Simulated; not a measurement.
**ScS: response to strain**

Aim: deform ScS (x and y strained by +3 %, z held) and compute stress, forces and field gradients with LAPW, PAW and all-electron datasets made for the crystal.

Method: DFT PBE, scalar-relativistic.

2 further runs of the same task are left out: 1 that didn't finish, 1 set aside as unsound or not needed. Runs told in other sessions of the task aren't counted.

## 1. The system as given

It takes space group Fm-3m (No. 225, cubic). Conventional cell: a = 5.166 Å, b = 5.166 Å, c = 5.166 Å, α = 90.00°, β = 90.00°, γ = 90.00°. Sc (site symmetry m-3m) has 6 S at 2.58 Å in its first shell of neighbours. S (site symmetry m-3m) is surrounded by 6 Sc at 2.58 Å.

Structure file:

```xyz
2
Lattice="0.0000 2.5830 2.5830 2.5830 0.0000 2.5830 2.5830 2.5830 0.0000" Properties=species:S:1:pos:R:3 pbc="T T T"
Sc    2.5830    2.5830    2.5830
S     0.0000    0.0000    0.0000
```

Atoms are numbered in the order of the input: Sc1, S2.

## 2. After the deformation

Space group Fm-3m before, I4/mmm after.

## 3. Full-potential LAPW

Contents of input.yaml:

```yaml
crystal:
  lattice:
    - [0.0, 2.66049, 2.583]
    - [2.66049, 0.0, 2.583]
    - [2.66049, 2.66049, 0.0]
  atoms:
    - { symbol: Sc, position: [0.5, 0.5, 0.5] }
    - { symbol: S, position: [0.0, 0.0, 0.0] }
kpoints:
  mp_grid: { grid: [10, 10, 10] }
scf:
  occupations: { method: fermi_dirac, width: 0.02 }
hamiltonian:
  xc: pbe
  pseudopotentials: { kind: all_electron, lapw: { basis_error: 0.00025 } }
output:
  forces: true
  stress: true
  eigenvalues: true
```

On the command line:

```console
$ dft run input.yaml --threads 1 --pin off --max-ram 2048MiB --backend cpu --events-out ev --progress --plain --runs-dir out
```

What it wrote (excerpt; [...] marks lines left out):

```text
LAPW: plane waves up to 8.221 Å⁻¹, error target 2.5e-4 eV per atom; small_component_spin mean_spin; S in spheres of 1.163 Å, 14 of its electrons in bands, Dirac shells []; Sc in spheres of 1.420 Å, 11 of its electrons in bands, Dirac shells []
[...]
Pseudopotentials: kind: all_electron
Pseudopotential: Sc, LAPW, valence charge 11, Koelling and Harmon's equation, gaussian nucleus
Pseudopotential: S, LAPW, valence charge 14, Koelling and Harmon's equation, gaussian nucleus
Functional definition: PBE
[...]
Crystal: 2 atoms, lattice volume = 36.566 Å³
Basis set: ecut = 257.4756720634593 eV, 331 PW (Γ), exchange–correlation at level 2
Bands: 17, of which v1, the nominal top of the filled ones, is band 13 counted from 1 (12 counted from 0)
Symmetry: 16 space group operations
Space group: I4/mmm (ITA 139), of the structure as read, at distance tolerance 3.3e-5 Å
k-points: 102 of 1000
[...]
SCF iter   1: F=—  HF=-31662.155703 eV  |F-HF|=—  |Δ(HF+E_count)|=         —  Δρ=2.94e-2  dr2=5.76e-1  ethr=2.30e-3  ⟨swp⟩=2.0  Hψ=11972  notcnv=0
[...]
the basis was enlarged: its passes take 602.0 KiB over the memory plan, 1 of 1 planned eigensolver slots
[...]
SCF iter   8: F=-31661.981975 eV  HF=-31661.981975 eV  |F-HF|=2.55e-8  |Δ(HF+E_count)|=   3.11e-7  Δρ=7.26e-6  dr2=2.32e-8  ethr=1.01e-9  ⟨swp⟩=3.0  Hψ=6021  notcnv=0
[...]
SCF converged after 8 iterations
Free energy (F): -31661.981975 eV
[...]
E sigma→0 (E₀):  -31661.981283 eV
Entropy (-TS):   -0.001384 eV (-0.692 meV/atom)
Fermi energy:    12.416440 eV
[...]
--- Forces (eV/Å), atoms counted from 1 ---
  atom   1  Sc     0.00000000     0.00000000     0.00000000
  atom   2  S     -0.00000000     0.00000000    -0.00000000
[...]
--- Stress (GPa, compression-positive) ---
       -4.451526       0.000000       0.000000
        0.000000      -4.451526       0.000000
        0.000000       0.000000       1.216476
  P = ⅓ Tr σ = -2.5622 GPa (-25.622 kbar)
--- Band table (eV; the first three rows and the last of 102) ---
  k-point 0: bands = ["-194.6257", "-139.3982", "-139.3982", "-139.3901", "-38.0941", "-16.7000", "-16.7000", "-16.6931", "-2.9949", "9.3262", "9.3262", "9.3467", "12.0214", "12.0214", "12.2457", "12.5170", "12.5563", "14.5498", "20.8948", "22.1395", "22.3104"]
[...]
```

It took 21 s on 1 thread of Arm Neoverse V1, shared host; peak memory 0.43 GiB.

In short: pressure -2.56 GPa; no gap.

## 4. PAW on the default files

Edit input.yaml of step 3 so:

```diff
@@ -14,3 +14,3 @@
   xc: pbe
-  pseudopotentials: { kind: all_electron, lapw: { basis_error: 0.00025 } }
+  pseudopotentials: { kind: paw }
 output:
@@ -19 +19,6 @@
   eigenvalues: true
+  efg: { contact_densities: true }
+  write_density: true
+  write_potential: true
+  elf: true
+  volumetric_format: npy
```

On the command line:

```console
$ dft run input.yaml --threads 1 --pin off --max-ram 2048MiB --backend cpu --events-out ev --progress --plain --runs-dir out
```

What it wrote (excerpt; [...] marks lines left out):

```text
[...]
Pseudopotentials: kind: paw
Pseudopotential: Sc, paw, valence charge 11, recommended cutoff 420 eV (normal)
Pseudopotential: S, paw, valence charge 6, recommended cutoff 420 eV (normal)
[... 1 set-up line as earlier in the session ...]
[...]
Crystal: 2 atoms, lattice volume = 36.566 Å³
Basis set: ecut = 420 eV, 725 PW (Γ), exchange–correlation on 50×50×54 points (8 copies of the dense FFT grid, shifted against one another)
Bands: 13, of which v1, the nominal top of the filled ones, is band 9 counted from 1 (8 counted from 0)
[... 2 set-up lines as earlier in the session ...]
k-points: 102 of 1000
[...]
SCF iter   1: F=—  HF=-3041.624715 eV  |F-HF|=—  |Δ(HF+E_count)|=         —  Δρ=8.28e-4  dr2=1.41e-4  ethr=1.77e-3  ⟨swp⟩=6.4  Hψ=15657  notcnv=0
[...]
  atom   1  Sc     0.00000000     0.00000000     0.00000000
  atom   2  S     -0.00000000     0.00000000     0.00000000
[...]
--- Stress (GPa, compression-positive) ---
       -4.452822       0.000000       0.000000
        0.000000      -4.452822       0.000000
        0.000000       0.000000       1.203584
  P = ⅓ Tr σ = -2.5674 GPa (-25.674 kbar)
--- PAW observables at the nuclei: V_zz in 10²¹ V/m², potentials from the cell's mean, atoms counted from 1 ---
  atom   1  Sc V_zz =    -1.393870   η = 0.0000   by run symmetry: allowed
            electrostatic potential = -2369.874831 V   contact ρ = 48552.513248 e/Å³
  atom   2  S  V_zz =    -1.107573   η = 0.0000   by run symmetry: allowed
            electrostatic potential = -1635.780681 V   contact ρ = 19763.808859 e/Å³
--- Band table (eV; the first three rows and the last of 102) ---
  k-point 0: bands = ["-38.7661", "-17.3731", "-17.3731", "-17.3662", "-3.6699", "8.6527", "8.6527", "8.6732", "11.3475", "11.3475", "11.5720", "11.8428", "11.8818", "13.8756", "20.2217", "21.4656", "21.6368"]
[...]
```

Wall time 6.4 s (1 thread of Arm Neoverse V1, shared host); peak memory 0.38 GiB.

Read from it: pressure -2.57 GPa; no gap; Vzz Sc1 -1.39 (η = 0.00), S2 -1.11 (η = 0.00) (10²¹ V/m²).

The fields are shown in the conventional cell of this run's space group, carried over from its grid by interpolation.

Density in a lattice plane of the grid's cell (edges 3.76 and 5.17 Å, at 0.000 of the third edge), which holds Sc and S.

Ten even steps from ' ' (-0.04 e/Å³) to '@' (7.38 e/Å³):
```
  ........                  ........
........                      ......
......                          ....
                                    
                                    
                                    
......                          ....
++++--..                      ..--++
@@%%**--..                  ..--**%%
@@@@##==..                  ..==##@@
@@%%**--..                  ..--**%%
++++--..                      ..--++
......                          ....
                                    
                                    
                                    
......                          ....
........                      ......
  ........                  ........
    ......                  ......  
```
Columns run along the first of these edges and rows up along the second, over one cell in 18 and 20 even steps from the bottom left corner. Atoms in the plane (fractional): Sc at (0.00, 0.50), S at (0.00, 0.00).

ELF in the same plane.

Values, 12 rows by 8 columns:
```
0.47 0.78 0.81 0.43 0.13 0.43 0.81 0.78
0.84 0.82 0.66 0.26 0.11 0.26 0.66 0.82
0.35 0.34 0.25 0.13 0.09 0.13 0.25 0.34
0.39 0.24 0.06 0.09 0.11 0.09 0.06 0.24
0.61 0.73 0.17 0.08 0.13 0.08 0.17 0.73
0.02 0.65 0.31 0.08 0.14 0.08 0.31 0.65
0.61 0.73 0.17 0.08 0.13 0.08 0.17 0.73
0.39 0.24 0.06 0.09 0.11 0.09 0.06 0.24
0.35 0.34 0.25 0.13 0.09 0.13 0.25 0.34
0.84 0.82 0.66 0.26 0.11 0.26 0.66 0.82
0.47 0.78 0.81 0.43 0.13 0.43 0.81 0.78
0.02 0.53 0.84 0.49 0.14 0.49 0.84 0.53
```
Columns run along the first of these edges and rows up along the second, over one cell in 8 and 12 even steps from the bottom left corner. Atoms in the plane (fractional): Sc at (0.00, 0.50), S at (0.00, 0.00).

Both are smooth fields of the valence electrons: close to the nuclei they are not physical.

Maxima of ELF outside the ion cores: 0.86 in the shell around S, 0.8 Å from S.

## 5. All-electron PAW on datasets made for the crystal

Edit input.yaml of step 4 so:

```diff
@@ -14,3 +14,3 @@
   xc: pbe
-  pseudopotentials: { kind: paw }
+  pseudopotentials: { kind: all_electron, datasets: crystal }
 output:
@@ -20,5 +20 @@
   efg: { contact_densities: true }
-  write_density: true
-  write_potential: true
-  elf: true
-  volumetric_format: npy
```

On the command line:

```console
$ dft run input.yaml --threads 1 --pin off --max-ram 2048MiB --backend cpu --events-out ev --progress --plain --runs-dir out
```

What it wrote (excerpt; [...] marks lines left out):

```text
[...]
band count auto-derived: 15 (N_el = 17.0; filled up to band 9; 13 by the electrons, moments and atoms)
[...]
[... 1 set-up line as earlier in the session ...]
Pseudopotential: Sc, paw, valence charge 11, recommended cutoff 240 eV (normal), Koelling and Harmon's equation, gaussian nucleus
Pseudopotential: S, paw, valence charge 6, recommended cutoff 240 eV (normal), Koelling and Harmon's equation, gaussian nucleus
[... 1 set-up line as earlier in the session ...]
[...]
Crystal: 2 atoms, lattice volume = 36.566 Å³
Basis set: ecut = 240 eV, 323 PW (Γ), exchange–correlation on 40×40×40 points (8 copies of the dense FFT grid, shifted against one another)
Bands: 15, of which v1, the nominal top of the filled ones, is band 9 counted from 1 (8 counted from 0)
[... 2 set-up lines as earlier in the session ...]
k-points: 102 of 1000
[...]
--- Forces (eV/Å), atoms counted from 1 ---
  atom   1  Sc     0.00000000     0.00000000     0.00000000
  atom   2  S     -0.00000000     0.00000000    -0.00000000
[...]
--- Stress (GPa, compression-positive) ---
       -4.450652       0.000000       0.000000
        0.000000      -4.450652      -0.000000
        0.000000      -0.000000       1.215293
  P = ⅓ Tr σ = -2.5620 GPa (-25.620 kbar)
--- PAW observables at the nuclei: V_zz in 10²¹ V/m², potentials from the cell's mean, atoms counted from 1 ---
  atom   1  Sc V_zz =    -1.435125   η = 0.0000   by run symmetry: allowed
            electrostatic potential = -2369.872881 V   contact ρ = 48598.308842 e/Å³
  atom   2  S  V_zz =    -1.108362   η = 0.0000   by run symmetry: allowed
            electrostatic potential = -1635.627275 V   contact ρ = 19781.900685 e/Å³
--- Band table (eV; the first three rows and the last of 102) ---
  k-point 0: bands = ["-38.0938", "-16.6997", "-16.6997", "-16.6928", "-2.9950", "9.3261", "9.3261", "9.3465", "12.0214", "12.0214", "12.2458", "12.5171", "12.5563", "14.5499"]
[...]
```

It took 11 s on 1 thread of Arm Neoverse V1, shared host; peak memory 0.45 GiB.

This run gives: pressure -2.56 GPa; no gap; Vzz Sc1 -1.44 (η = 0.00), S2 -1.11 (η = 0.00) (10²¹ V/m²).

## 6. Side by side

Stress (GPa, compression positive):

```tsv
method	xx	yy	zz	yz	xz	xy
LAPW	-4.45	-4.45	1.22	0.00	0.00	0.00
PAW	-4.45	-4.45	1.20	0.00	0.00	0.00
crystal datasets	-4.45	-4.45	1.22	0.00	0.00	0.00
```

| method | pressure (GPa) | Vzz Sc1 (10²¹ V/m²) | Vzz S2 (10²¹ V/m²) | SCF cycles, by the record's count | time |
| --- | --- | --- | --- | --- | --- |
| LAPW | -2.56 | – | – | 8 | 21 s |
| PAW | -2.57 | -1.39 | -1.11 | 6 | 6.4 s |
| crystal datasets | -2.56 | -1.44 | -1.11 | 9 | 11 s |

## 7. What came out

| quantity | value |
| --- | --- |
| pressure | LAPW -2.56, PAW -2.57, crystal datasets -2.56 GPa |
| largest shear or deviatoric stress (LAPW) | 3.78 GPa |

What this shows: The largest part of the stress beyond the pressure is 3.78 GPa in size, in the zz component; the atoms are carried along and not relaxed. No run of the undeformed cell stands beside it, so pressure and stress hold what the given cell had before the change, as far as its symmetry allows. PAW: stress within 0.02 GPa of LAPW. Crystal datasets: stress within 0.01 GPa of LAPW.
